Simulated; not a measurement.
# InS: the cost of one run

Method: DFT PBE, scalar-relativistic, plane waves, PAW.

3 further runs of the same task are left out: 1 that didn't finish, 2 set aside as unsound or not needed.

### Step 1. The structure to begin with

It takes space group Pnnm (No. 58, orthorhombic). Conventional cell: a = 4.860 Å, b = 10.697 Å, c = 4.000 Å, α = 90.00°, β = 90.00°, γ = 90.00°. Around In (site symmetry m) lie 3 S at 2.55 to 2.58 Å and 1 In at 2.83 Å. S (site symmetry m) has 3 In at 2.55 to 2.58 Å as nearest neighbours.

Structure file:

```
In S
1.0
     4.85994    0.00000    0.00000
     0.00000   10.69699    0.00000
     0.00000    0.00000    4.00022
In S
4 4
Cartesian
  0.5902 1.2884 0.0000
  4.2698 9.4086 0.0000
  3.0202 4.0601 2.0001
  1.8398 6.6369 2.0001
  4.6025 3.6881 0.0000
  0.2575 7.0089 0.0000
  2.1725 1.6604 2.0001
  2.6875 9.0366 2.0001
```

This cell was relaxed beforehand with the same method: volume 25.99 Å³/atom, gap on the mesh 1.47 eV.

### Step 2. Zero of the scan

File input.yaml:

```yaml
crystal:
  lattice:
    - [4.8599439613, 0.0, 0.0]
    - [0.0, 10.6969931323, 0.0]
    - [0.0, 0.0, 4.0002161069]
  atoms:
    - { symbol: In, position: [0.1214403411, 0.1204410923, 0.0] }
    - { symbol: In, position: [0.8785596589, 0.8795589077, 0.0] }
    - { symbol: In, position: [0.6214403411, 0.3795589077, 0.5] }
    - { symbol: In, position: [0.3785596589, 0.6204410923, 0.5] }
    - { symbol: S, position: [0.9470180378, 0.3447777772, 0.0] }
    - { symbol: S, position: [0.0529819622, 0.6552222228, 0.0] }
    - { symbol: S, position: [0.4470180378, 0.1552222228, 0.5] }
    - { symbol: S, position: [0.5529819622, 0.8447777772, 0.5] }
basis:
  ecutwfc: 420
kpoints:
  mp_grid: { grid: [6, 4, 8] }
hamiltonian:
  xc: pbe
scf:
  occupations: { method: gaussian, width: 0.05 }
output:
  forces: true
  stress: true
  eigenvalues: true
  write_density: true
  write_potential: true
  elf: true
  volumetric_format: npy
```

Run with:

```bash
$ dft run input.yaml --threads 2 --pin off --max-ram 5120MiB --backend cpu --events-out ev --progress --plain --runs-dir out
```

**Question.** How long does this run take on 2 threads of Arm Neoverse V1, shared host, and how much memory does it need?

About 21 s, with a peak of 0.7 GiB.
